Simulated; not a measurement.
# Nb2O5: from a guess to a relaxed structure

Aim: relax a trial structure of Nb2O5 and see where it ends.

Method: DFT PBE, scalar-relativistic, plane waves, PAW.

## 1. The system as given

Symmetry: C2/m, No. 12, monoclinic system. The conventional cell has a = 13.007 Å, b = 3.859 Å, c = 4.019 Å, α = 90.00°, β = 90.84°, γ = 90.00°. Nb (site symmetry m) has 6 O at 1.80 to 2.22 Å as nearest neighbours. O (site symmetry m) has 2 Nb at 1.80 to 2.22 Å as nearest neighbours. Around O (site symmetry 2/m) lie 2 Nb at 1.92 Å. O (site symmetry m) has 3 Nb at 2.01 to 2.21 Å as nearest neighbours.

Coordinates:

```
CELL_PARAMETERS angstrom
6.50374 -1.92941 0.00000
6.50374 1.92941 0.00000
-0.05884 0.00000 4.01819
ATOMIC_POSITIONS crystal
Nb 0.85348 0.85348 0.93194
Nb 0.14652 0.14652 0.06806
O 0.85096 0.85096 0.48437
O 0.14904 0.14904 0.51563
O 0.00000 0.00000 0.00000
O 0.68510 0.68510 0.00543
O 0.31490 0.31490 0.99457
```

The start is a polymorph listed in a database, not an invented cell.

## 2. A first look at the guess

input.yaml reads:

```yaml
crystal:
  lattice:
    - [6.50374269, -1.92941213, 0.0]
    - [6.50374269, 1.92941213, 0.0]
    - [-0.05884192, 0.0, 4.01818705]
  atoms:
    - { symbol: Nb, position: [0.85347898, 0.85347898, 0.93193929] }
    - { symbol: Nb, position: [0.14652102, 0.14652102, 0.06806071] }
    - { symbol: O, position: [0.85096199, 0.85096199, 0.48437344] }
    - { symbol: O, position: [0.14903801, 0.14903801, 0.51562656] }
    - { symbol: O, position: [0.0, 0.0, 0.0] }
    - { symbol: O, position: [0.68510164, 0.68510164, 0.00543202] }
    - { symbol: O, position: [0.31489836, 0.31489836, 0.99456798] }
basis:
  ecutwfc: 420
kpoints:
  mp_grid: { grid: [6, 6, 4] }
hamiltonian:
  xc: pbe
scf:
  occupations: { method: gaussian, width: 0.1 }
  lower_state_search: "off"
output:
  forces: true
  stress: true
  eigenvalues: true
```

Launch:

```console
dft run input.yaml --threads 1 --pin off --max-ram 2560MiB --backend cpu --events-out ev --progress --plain --runs-dir out
```

Output, cut to the lines that bear on the results:

```text
Warning: RAYON_NUM_THREADS=1 ignored (pool sized by the plan → 1); use --threads N
[...]
Pseudopotentials: kind: paw
Pseudopotential: Nb, paw, valence charge 13, recommended cutoff 420 eV (normal), Nb.paw
Pseudopotential: O, paw, valence charge 6, recommended cutoff 420 eV (normal), O.paw
Functional definition: PBE
[...]
Crystal: 7 atoms, lattice volume = 100.844 Å³
Basis set: ecut = 420 eV, 1981 PW (Γ), exchange–correlation on 96×96×54 points (8 copies of the dense FFT grid, shifted against one another)
Bands: 35, of which v1, the nominal top of the filled ones, is band 28 counted from 1 (27 counted from 0)
Symmetry: 4 space group operations
Space group: C2/m (ITA 12), of the structure as read, at distance tolerance 4.7e-5 Å
[...]
SCF converged after 8 iterations
Free energy (F): -11948.008213 eV
[...]
E sigma→0 (E₀):  -11948.008213 eV
Fermi energy:    7.115452 eV
[...]
--- Forces (eV/Å), atoms counted from 1 ---
  atom   1  Nb     0.09504626    -0.00000000    -0.35383858
  atom   2  Nb    -0.09504626     0.00000000     0.35383858
  atom   3  O      0.04781438    -0.00000000     0.54964860
  atom   4  O     -0.04781438     0.00000000    -0.54964860
  atom   5  O     -0.00000000     0.00000000     0.00000000
  atom   6  O     -0.07340311     0.00000000     0.04357530
  atom   7  O      0.07340311    -0.00000000    -0.04357530
[...]
--- Stress (GPa, compression-positive) ---
       -1.753332       0.000000       0.010682
        0.000000      -1.566894      -0.000000
        0.010681      -0.000000      -2.982420
  P = ⅓ Tr σ = -2.1009 GPa (-21.009 kbar)
--- Band table (eV; the first three rows and the last of 47) ---
[...]
```

Run time: 7.2 s. Hardware: 1 thread of Intel Xeon Platinum 8488C (Sapphire Rapids), shared host; peak memory 0.49 GiB.

The probe gives pressure -2.1 GPa, largest force 0.55 eV/Å, gap on this mesh 2.20 eV. A cheap, loose relaxation comes first.

## 3. Rough relaxation on the coarse mesh

Changes to input.yaml since step 2:

```diff
@@ -26 +26,6 @@
   eigenvalues: true
+relax:
+  adjacent_minimum: "off"
+  f_tol: 0.04
+  max_steps: 70
+  cell: { stress_tol: 0.4 }
```

Launch:

```console
dft run input.yaml --threads 1 --pin off --max-ram 2560MiB --backend cpu --events-out ev --progress --plain --runs-dir out
```

Output:

```text
Warning: RAYON_NUM_THREADS=1 ignored (pool sized by the plan → 1); use --threads N
Engine: dft, x86_64-unknown-linux-gnu
Pseudopotentials: kind: paw
Pseudopotential: Nb, paw, valence charge 13, recommended cutoff 420 eV (normal), Nb.paw
Pseudopotential: O, paw, valence charge 6, recommended cutoff 420 eV (normal), O.paw
Functional definition: PBE
  parameter kappa = 0.804
  parameter beta = 0.06672455060314922
  exchange = pbe_x(kappa = kappa, mu = beta*pi^2/3)
  correlation = pbe_c(beta = beta)
Crystal: 7 atoms, lattice volume = 100.844 Å³
Basis set: ecut = 420 eV, 1981 PW (Γ), exchange–correlation on 96×96×54 points (8 copies of the dense FFT grid, shifted against one another)
Bands: 35, of which v1, the nominal top of the filled ones, is band 28 counted from 1 (27 counted from 0)
Symmetry: 4 space group operations
Space group: C2/m (ITA 12), of the structure as read, at distance tolerance 4.7e-5 Å
k-points: 47 of 144
Non-local potential: Nb, projectors of the file, l = 0: 3, l = 1: 2, l = 2: 2, l = 3: 1
Non-local potential: O, projectors of the file, l = 0: 2, l = 1: 2, l = 2: 1
PAW form: soft (Blöchl's): semilocal exchange-correlation on the pseudo side does not see the compensation charge
PAW one-centre angular grid: Nb, 590 points (default); XC on 64 Gauss nodes
PAW one-centre angular grid: O, 110 points (default); XC on 64 Gauss nodes
Initial density: superposition of atomic densities (neutral atoms: chi_scale 0, normalization atom), corrected by the library's trained network
Initial wavefunctions: pseudopotential atomic-orbital guess
Functional: x = pbe(κ = 0.804, μ = 0.2195149727645171), c = pbe(β = 0.06672455060314922)
SCF iter   1: F=—  HF=-11948.007132 eV  |F-HF|=—  |Δ(HF+E_count)|=         —  Δρ=3.92e-3  dr2=1.09e-2  ethr=1.77e-3  ⟨swp⟩=6.1  Hψ=6593  notcnv=0
preconditioner: auto → Resta (q_TF=auto, 2.474 Å⁻¹)  ε∞=6.0  [insulator: Δε(μ)=2.171 eV  Ē_g=10.471 eV  σ=0.100 eV  W_gap=1.00  n_scr=28 (ndim 8)  ℏωp=23.4 eV  f_vac=0.167  D(μ)=0.00/eV (n_scr^D=0)  ε∞_Penn≈6.0]
SCF iter   2: F=—  HF=-11948.007781 eV  |F-HF|=—  |Δ(HF+E_count)|=   6.49e-4  Δρ=1.95e-3  dr2=2.17e-3  ethr=1.94e-5  ⟨swp⟩=2.0  Hψ=2837  notcnv=0
SCF iter   3: F=—  HF=-11948.008099 eV  |F-HF|=—  |Δ(HF+E_count)|=   3.19e-4  Δρ=9.83e-4  dr2=5.10e-4  ethr=3.87e-6  ⟨swp⟩=2.0  Hψ=2292  notcnv=0
SCF iter   4: F=—  HF=-11948.008405 eV  |F-HF|=—  |Δ(HF+E_count)|=   3.05e-4  Δρ=4.52e-4  dr2=1.49e-4  ethr=9.10e-7  ⟨swp⟩=2.7  Hψ=2434  notcnv=0
SCF iter   5: F=—  HF=-11948.008471 eV  |F-HF|=—  |Δ(HF+E_count)|=   6.62e-5  Δρ=1.39e-4  dr2=1.51e-5  ethr=2.66e-7  ⟨swp⟩=2.1  Hψ=2374  notcnv=0
SCF iter   6: F=—  HF=-11948.008211 eV  |F-HF|=—  |Δ(HF+E_count)|=   2.60e-4  Δρ=3.59e-5  dr2=1.35e-6  ethr=2.69e-8  ⟨swp⟩=2.0  Hψ=2730  notcnv=0
SCF iter   7: F=—  HF=-11948.008213 eV  |F-HF|=—  |Δ(HF+E_count)|=   1.88e-6  Δρ=2.24e-5  dr2=4.36e-7  ethr=2.41e-9  ⟨swp⟩=2.0  Hψ=2517  notcnv=0
SCF iter   8: F=-11948.008213 eV  HF=-11948.008213 eV  |F-HF|=2.40e-8  |Δ(HF+E_count)|=   5.89e-8  Δρ=7.01e-6  dr2=4.76e-8  ethr=1.79e-10  ⟨swp⟩=7.0  Hψ=6925  notcnv=0
SCF 1 converged in 8 iterations: F = -11948.008213 eV  dr2 = 4.76e-8
relax step   1: F+E_penalty+E_count = -11948.00821278 eV  Δ(F+E_penalty+E_count) = +0.000e0 eV  max|allowed force component| = 5.496e-1 eV/Å  Δτ_max = 0.0000 Å  P = -2.101 GPa  Ω = 100.844 Å³  (8 SCF iters, dr2 threshold 1.00e-7 eV, accepted)
Crystal: 7 atoms, lattice volume = 100.170 Å³
Basis set: ecut = 420 eV, 1971 PW (Γ), exchange–correlation on 96×96×54 points (8 copies of the dense FFT grid, shifted against one another)
Initial density: handed on by an earlier stage of this run
Initial wavefunctions: those handed on with the density
iter 1 solved again at ethr=2.03e-5 eV; its pass at ethr=3.10e-3 eV (dr2=1.14e-2 eV) is discarded
SCF iter   1: F=—  HF=-11948.026769 eV  |F-HF|=—  |Δ(HF+E_count)|=         —  Δρ=4.31e-3  dr2=1.06e-2  ethr=2.03e-5  ⟨swp⟩=2.7  Hψ=8382  notcnv=0
preconditioner: auto → Resta (q_TF=auto, 2.476 Å⁻¹)  ε∞=5.9  [insulator: Δε(μ)=2.251 eV  Ē_g=10.564 eV  σ=0.100 eV  W_gap=1.00  n_scr=26 (ndim 8)  ℏωp=23.5 eV  f_vac=0.165  D(μ)=0.00/eV (n_scr^D=0)  ε∞_Penn≈5.9]
SCF iter   2: F=—  HF=-11948.025405 eV  |F-HF|=—  |Δ(HF+E_count)|=   1.36e-3  Δρ=2.22e-3  dr2=2.65e-3  ethr=1.90e-5  ⟨swp⟩=2.2  Hψ=2283  notcnv=0
SCF iter   3: F=—  HF=-11948.025135 eV  |F-HF|=—  |Δ(HF+E_count)|=   2.70e-4  Δρ=1.17e-3  dr2=9.19e-4  ethr=4.73e-6  ⟨swp⟩=2.0  Hψ=2447  notcnv=0
SCF iter   4: F=—  HF=-11948.025047 eV  |F-HF|=—  |Δ(HF+E_count)|=   8.74e-5  Δρ=2.00e-4  dr2=4.37e-5  ethr=1.64e-6  ⟨swp⟩=3.0  Hψ=2925  notcnv=0
SCF iter   5: F=—  HF=-11948.024554 eV  |F-HF|=—  |Δ(HF+E_count)|=   4.93e-4  Δρ=1.42e-4  dr2=1.75e-5  ethr=7.80e-8  ⟨swp⟩=2.0  Hψ=2574  notcnv=0
SCF iter   6: F=—  HF=-11948.024555 eV  |F-HF|=—  |Δ(HF+E_count)|=   7.66e-7  Δρ=4.32e-5  dr2=2.16e-6  ethr=3.12e-8  ⟨swp⟩=2.4  Hψ=2203  notcnv=0
SCF iter   7: F=—  HF=-11948.024556 eV  |F-HF|=—  |Δ(HF+E_count)|=   1.27e-6  Δρ=2.98e-5  dr2=9.37e-7  ethr=1.25e-9  ⟨swp⟩=6.1  Hψ=6626  notcnv=0
SCF iter   8: F=-11948.024556 eV  HF=-11948.024556 eV  |F-HF|=4.81e-8  |Δ(HF+E_count)|=   5.14e-8  Δρ=5.62e-6  dr2=4.49e-8  ethr=1.25e-9  ⟨swp⟩=4.7  Hψ=5634  notcnv=0
SCF 2 converged in 8 iterations: F = -11948.024556 eV  dr2 = 4.49e-8
relax step   2: F+E_penalty+E_count = -11948.02455616 eV  Δ(F+E_penalty+E_count) = -1.634e-2 eV  max|allowed force component| = 1.752e-1 eV/Å  Δτ_max = 0.0296 Å  P = +0.006 GPa  Ω = 100.170 Å³  energy of the carried Pulay correction = +2.457e-3 eV  (8 SCF iters, dr2 threshold 7.00e-7 eV, accepted)
Crystal: 7 atoms, lattice volume = 100.260 Å³
Basis set: ecut = 420 eV, 1975 PW (Γ), exchange–correlation on 96×96×54 points (8 copies of the dense FFT grid, shifted against one another)
iter 1 solved again at ethr=5.66e-7 eV; its pass at ethr=3.10e-3 eV (dr2=3.17e-4 eV) is discarded
SCF iter   1: F=—  HF=-11948.026122 eV  |F-HF|=—  |Δ(HF+E_count)|=         —  Δρ=5.94e-4  dr2=3.37e-4  ethr=5.66e-7  ⟨swp⟩=2.0  Hψ=8077  notcnv=0
preconditioner: auto → Resta (q_TF=auto, 2.476 Å⁻¹)  ε∞=5.9  [insulator: Δε(μ)=2.282 eV  Ē_g=10.577 eV  σ=0.100 eV  W_gap=1.00  n_scr=26 (ndim 8)  ℏωp=23.5 eV  f_vac=0.167  D(μ)=0.00/eV (n_scr^D=0)  ε∞_Penn≈5.9]
SCF iter   2: F=—  HF=-11948.025577 eV  |F-HF|=—  |Δ(HF+E_count)|=   5.45e-4  Δρ=3.28e-4  dr2=5.85e-5  ethr=5.66e-7  ⟨swp⟩=2.0  Hψ=2442  notcnv=0
SCF iter   3: F=—  HF=-11948.025568 eV  |F-HF|=—  |Δ(HF+E_count)|=   8.29e-6  Δρ=1.46e-4  dr2=1.58e-5  ethr=1.05e-7  ⟨swp⟩=2.0  Hψ=2448  notcnv=0
SCF iter   4: F=—  HF=-11948.025567 eV  |F-HF|=—  |Δ(HF+E_count)|=   1.52e-6  Δρ=5.93e-5  dr2=2.38e-6  ethr=2.83e-8  ⟨swp⟩=1.9  Hψ=2113  notcnv=0
SCF iter   5: F=-11948.025567 eV  HF=-11948.025567 eV  |F-HF|=1.90e-7  |Δ(HF+E_count)|=   1.22e-7  Δρ=1.67e-5  dr2=3.59e-7  ethr=1.25e-9  ⟨swp⟩=5.4  Hψ=6505  notcnv=0
SCF 3 converged in 5 iterations: F = -11948.025567 eV  dr2 = 3.59e-7
relax step   3: F+E_penalty+E_count = -11948.02556660 eV  Δ(F+E_penalty+E_count) = -1.010e-3 eV  max|allowed force component| = 1.116e-1 eV/Å  Δτ_max = 0.0032 Å  P = +0.044 GPa  Ω = 100.260 Å³  energy of the carried Pulay correction = +2.130e-3 eV  (5 SCF iters, dr2 threshold 7.00e-7 eV, accepted)
Crystal: 7 atoms, lattice volume = 100.449 Å³
Basis set: ecut = 420 eV, 1977 PW (Γ), exchange–correlation on 96×96×54 points (8 copies of the dense FFT grid, shifted against one another)
iter 1 solved again at ethr=2.97e-6 eV; its pass at ethr=3.10e-3 eV (dr2=1.66e-3 eV) is discarded
SCF iter   1: F=—  HF=-11948.027086 eV  |F-HF|=—  |Δ(HF+E_count)|=         —  Δρ=1.38e-3  dr2=1.70e-3  ethr=2.97e-6  ⟨swp⟩=2.0  Hψ=8237  notcnv=0
preconditioner: auto → Resta (q_TF=auto, 2.475 Å⁻¹)  ε∞=5.9  [insulator: Δε(μ)=2.327 eV  Ē_g=10.587 eV  σ=0.100 eV  W_gap=1.00  n_scr=28 (ndim 8)  ℏωp=23.4 eV  f_vac=0.167  D(μ)=0.00/eV (n_scr^D=0)  ε∞_Penn≈5.9]
SCF iter   2: F=—  HF=-11948.026863 eV  |F-HF|=—  |Δ(HF+E_count)|=   2.23e-4  Δρ=8.23e-4  dr2=3.31e-4  ethr=2.97e-6  ⟨swp⟩=2.0  Hψ=2447  notcnv=0
SCF iter   3: F=—  HF=-11948.026371 eV  |F-HF|=—  |Δ(HF+E_count)|=   4.93e-4  Δρ=3.72e-4  dr2=7.59e-5  ethr=5.90e-7  ⟨swp⟩=2.0  Hψ=2447  notcnv=0
SCF iter   4: F=—  HF=-11948.026371 eV  |F-HF|=—  |Δ(HF+E_count)|=   8.19e-7  Δρ=1.48e-4  dr2=1.27e-5  ethr=1.35e-7  ⟨swp⟩=1.1  Hψ=1666  notcnv=0
SCF iter   5: F=—  HF=-11948.026372 eV  |F-HF|=—  |Δ(HF+E_count)|=   8.12e-7  Δρ=3.86e-5  dr2=1.48e-6  ethr=2.27e-8  ⟨swp⟩=2.7  Hψ=2881  notcnv=0
SCF iter   6: F=-11948.026372 eV  HF=-11948.026372 eV  |F-HF|=3.72e-8  |Δ(HF+E_count)|=   6.28e-8  Δρ=9.04e-6  dr2=1.26e-7  ethr=1.25e-9  ⟨swp⟩=5.0  Hψ=6433  notcnv=0
SCF 4 converged in 6 iterations: F = -11948.026372 eV  dr2 = 1.26e-7
relax step   4: F+E_penalty+E_count = -11948.02637213 eV  Δ(F+E_penalty+E_count) = -8.055e-4 eV  max|allowed force component| = 1.735e-2 eV/Å  Δτ_max = 0.0094 Å  P = +0.069 GPa  Ω = 100.449 Å³  energy of the carried Pulay correction = +1.438e-3 eV  (6 SCF iters, dr2 threshold 7.00e-7 eV, accepted)
Initial wavefunctions: pseudopotential atomic-orbital guess (no wavefunctions were taken with the density)
iter 1 solved again at ethr=4.22e-8 eV; its pass at ethr=3.10e-3 eV (dr2=2.36e-5 eV) is discarded
SCF iter   1: F=—  HF=-11948.025490 eV  |F-HF|=—  |Δ(HF+E_count)|=         —  Δρ=4.62e-5  dr2=3.89e-7  ethr=4.22e-8  ⟨swp⟩=4.0  Hψ=11812  notcnv=0
preconditioner: auto → Resta (q_TF=auto, 2.475 Å⁻¹)  ε∞=5.9  [insulator: Δε(μ)=2.342 eV  Ē_g=10.597 eV  σ=0.100 eV  W_gap=1.00  n_scr=28 (ndim 8)  ℏωp=23.4 eV  f_vac=0.167  D(μ)=0.00/eV (n_scr^D=0)  ε∞_Penn≈5.9]
SCF iter   2: F=—  HF=-11948.025038 eV  |F-HF|=—  |Δ(HF+E_count)|=   4.52e-4  Δρ=2.37e-5  dr2=1.52e-7  ethr=6.94e-10  ⟨swp⟩=3.0  Hψ=3131  notcnv=0
SCF iter   3: F=—  HF=-11948.025040 eV  |F-HF|=—  |Δ(HF+E_count)|=   1.76e-6  Δρ=1.02e-5  dr2=5.35e-8  ethr=2.71e-10  ⟨swp⟩=2.0  Hψ=2392  notcnv=0
SCF iter   4: F=—  HF=-11948.025040 eV  |F-HF|=—  |Δ(HF+E_count)|=   2.16e-7  Δρ=3.85e-6  dr2=2.03e-8  ethr=9.55e-11  ⟨swp⟩=2.0  Hψ=2448  notcnv=0
SCF iter   5: F=-11948.025040 eV  HF=-11948.025040 eV  |F-HF|=6.18e-9  |Δ(HF+E_count)|=   3.92e-9  Δρ=2.16e-6  dr2=4.00e-9  ethr=8.00e-12  ⟨swp⟩=3.1  Hψ=5999  notcnv=0
SCF 5 converged in 5 iterations: F = -11948.025040 eV  dr2 = 4.00e-9
relax step   5: F+E_penalty+E_count = -11948.02504029 eV  Δ(F+E_penalty+E_count) = +1.332e-3 eV  max|allowed force component| = 1.729e-2 eV/Å  Δτ_max = 0.0000 Å  P = +0.042 GPa  Ω = 100.449 Å³  stress off target by 1.84e-1 GPa  SCF on the basis re-selected at this cell (its energy is not comparable with the rows above)  (5 SCF iters)
basis re-selected at this cell: Δ(F+E_penalty+E_count) = +1.332e-3 eV, ΔP = -0.026 GPa vs the last step (what re-selecting the basis moved, of the pressure what is left beyond the Pulay correction that the steps carried, after the strain that the cell walked since its last selection, with what the two solves' SCF thresholds leave and, on support functions, any second-order correction that the steps lacked; it is no measure of the basis error at this ecutwfc). This SCF's stress stands 1.84e-1 GPa from its target on what of the cell is left free (relax.cell.stress_tol is 4.00e-1 GPa) and its largest allowed force component is 1.73e-2 eV/Å (relax.f_tol is 4.00e-2 eV/Å): within both
SCF converged after 5 iterations
Free energy (F): -11948.025040 eV
Harris-Foulkes:  -11948.025040 eV  (|F-HF|=6.18e-9)
Internal energy: -11948.025040 eV  (E = F + TS)
E sigma→0 (E₀):  -11948.025040 eV
Fermi energy:    7.192511 eV
--- Per-component energies (eV) ---
  E_band       = -496.807942
  E_kinetic    = 1659.394647
  E_local      = -4760.801116  (includes V_loc(G=0)·N_el)
  E_nonlocal   = 469.385391
  E_hartree    = 1709.251954
  E_xc         = -718.272534
  E_vxc        = -893.844570  (∫ρ·V_xc dr)
  E_paw        = -6933.755719  (= ΣΔE_a)
  E_vpaw       = -389.458106  (= ΣTr[D̂ρ^β])
  E_aug_tail   = 0.012222  (compensation charges beyond the density's cutoff)
  E_ewald      = -3373.239885
  E_smearing   = -0.000000  (= −TS)
  E_closure    = 0.000000  (closes the sum)
  Σ components = -11948.025040   (vs F -11948.025040, Δ=0.00e0)
--- Forces (eV/Å), atoms counted from 1 ---
  atom   1  Nb    -0.01728759    -0.00000000    -0.01687428
  atom   2  Nb     0.01728759     0.00000000     0.01687428
  atom   3  O      0.00401204     0.00000000    -0.00601318
  atom   4  O     -0.00401204    -0.00000000     0.00601318
  atom   5  O     -0.00000000     0.00000000     0.00000000
  atom   6  O      0.01243117     0.00000000    -0.01350345
  atom   7  O     -0.01243117    -0.00000000     0.01350345
  max |Σ_I F_I| component: 0.00e0 eV/Å
--- Stress (GPa, compression-positive) ---
       -0.138492       0.000000       0.017562
        0.000000       0.083150      -0.000000
        0.017561      -0.000000       0.182641
  P = ⅓ Tr σ = 0.0424 GPa (0.424 kbar)
--- Band table (eV; the first three rows and the last of 47) ---
  k-point 0: bands = ["-48.7132", "-48.6926", "-25.0736", "-24.9172", "-24.9052", "-24.8308", "-24.7659", "-24.7656", "-11.6430", "-11.0625", "-10.4155", "-10.3266", "-10.2755", "1.5644", "1.6360", "1.7009", "3.2598", "3.2700", "3.7754", "4.0229", "4.1108", "4.3369", "4.5832", "4.6157", "4.8107", "4.9739", "5.1219", "5.2703", "8.5870", "8.9640", "9.2200", "10.4353", "10.6245", "11.2604", "11.5141"]
  k-point 1: bands = ["-48.7123", "-48.6918", "-25.0713", "-24.9745", "-24.9597", "-24.8286", "-24.7648", "-24.7641", "-11.5979", "-11.0482", "-10.3960", "-9.9084", "-9.8045", "1.4652", "1.6051", "1.6278", "2.3096", "2.5600", "3.0161", "3.2394", "3.7060", "4.0295", "4.2636", "4.3779", "4.5682", "4.8218", "4.8366", "5.4543", "9.2387", "9.8388", "10.1141", "10.9011", "10.9226", "11.3066", "12.2482"]
  k-point 2: bands = ["-48.7114", "-48.6909", "-25.0698", "-25.0308", "-25.0125", "-24.8265", "-24.7636", "-24.7622", "-11.5658", "-11.0375", "-10.3886", "-9.3994", "-9.2669", "0.8787", "1.2854", "1.5690", "1.6448", "1.6587", "2.1899", "3.0868", "3.4686", "3.9396", "3.9608", "4.0545", "4.3353", "4.7724", "4.9005", "5.8443", "9.6331", "10.6031", "10.9465", "11.4174", "11.4791", "11.5875", "12.7486"]
  k-point 46: bands = ["-48.7094", "-48.6929", "-25.0368", "-25.0273", "-24.9443", "-24.8734", "-24.8305", "-24.7581", "-11.4330", "-11.0700", "-10.4816", "-9.3847", "-9.2820", "0.7035", "1.0881", "1.2159", "1.4286", "2.2593", "2.5939", "3.1094", "3.5347", "3.6426", "3.7888", "4.4356", "4.5550", "4.6490", "5.0282", "5.8917", "9.4104", "10.6288", "10.7882", "11.1995", "11.3154", "11.7064", "11.7402"]
--- Relaxed structure (4 steps of the walk, 4 accepted, 1 SCFs on fresh bases) ---
  F+E_penalty+E_count = -11948.02504029 eV   max|allowed force component| = 1.729e-2 eV/Å   (the final SCF, on the basis selected at the relaxed cell)
  cell:  # Å, volume = 100.4490 Å³
    - [6.496207054783433, -1.9208996431852756, 0.009785045884972178]
    - [6.496207054783433, 1.9208996431852756, 0.009785045884972175]
    - [-0.05272827777913695, -4.643996490895729e-18, 4.024782743247851]
  atoms:
    - { symbol: Nb, position: [0.8540068881322048, 0.8540068881322048, 0.9335910844705566] }
    - { symbol: Nb, position: [0.14599311186779512, 0.14599311186779512, 0.06640891552944328] }
    - { symbol: O, position: [0.8521069077600784, 0.8521069077600784, 0.49178888873470156] }
    - { symbol: O, position: [0.14789309223992148, 0.14789309223992148, 0.5082111112652984] }
    - { symbol: O, position: [1.4451616374865489e-22, 1.4451616374866185e-22, -2.3127747321885335e-19] }
    - { symbol: O, position: [0.684571431433413, 0.684571431433413, 0.0037201634455927193] }
    - { symbol: O, position: [0.315428568566587, 0.315428568566587, 0.9962798365544073] }
```

Wall time 40 s (1 thread of Intel Xeon Platinum 8488C (Sapphire Rapids), shared host); peak memory 0.51 GiB.

Relaxation path:

| step | E - E(step 1) (eV/cell) | largest force component (eV/Å) | pressure (GPa) | volume (Å³) |
| --- | --- | --- | --- | --- |
| 1 | 0.0000 | 0.5496 | -2.10 | 100.84 |
| 2 | -0.0163 | 0.1752 | 0.01 | 100.17 |
| 3 | -0.0174 | 0.1116 | 0.04 | 100.26 |
| 4 | -0.0182 | 0.0174 | 0.07 | 100.45 |
| 5 | -0.0168 | 0.0173 | 0.04 | 100.45 |

Step 1 is the start. Step 5 repeats the geometry before it on a plane-wave basis chosen anew for that cell, so its energy need not be comparable with the rows above.

Lengths and angles in the start's conventional setting:

|  | before | after | change |
| --- | --- | --- | --- |
| a (Å) | 13.007 | 12.992 | -0.1 % |
| b (Å) | 3.859 | 3.842 | -0.4 % |
| c (Å) | 4.019 | 4.025 | +0.2 % |
| β (°) | 90.84 | 90.66 | -0.2 % |
| volume (Å³/atom) | 14.41 | 14.35 | -0.4 % |
| shortest distance (Å) | 1.798 | 1.778 | -1.1 % |
| space group (0.01 Å) | C2/m | C2/m | same |

Forces and stress were held to the start's 4 operations: a distortion of lower symmetry was not tested.

[end of part 1 of 2]
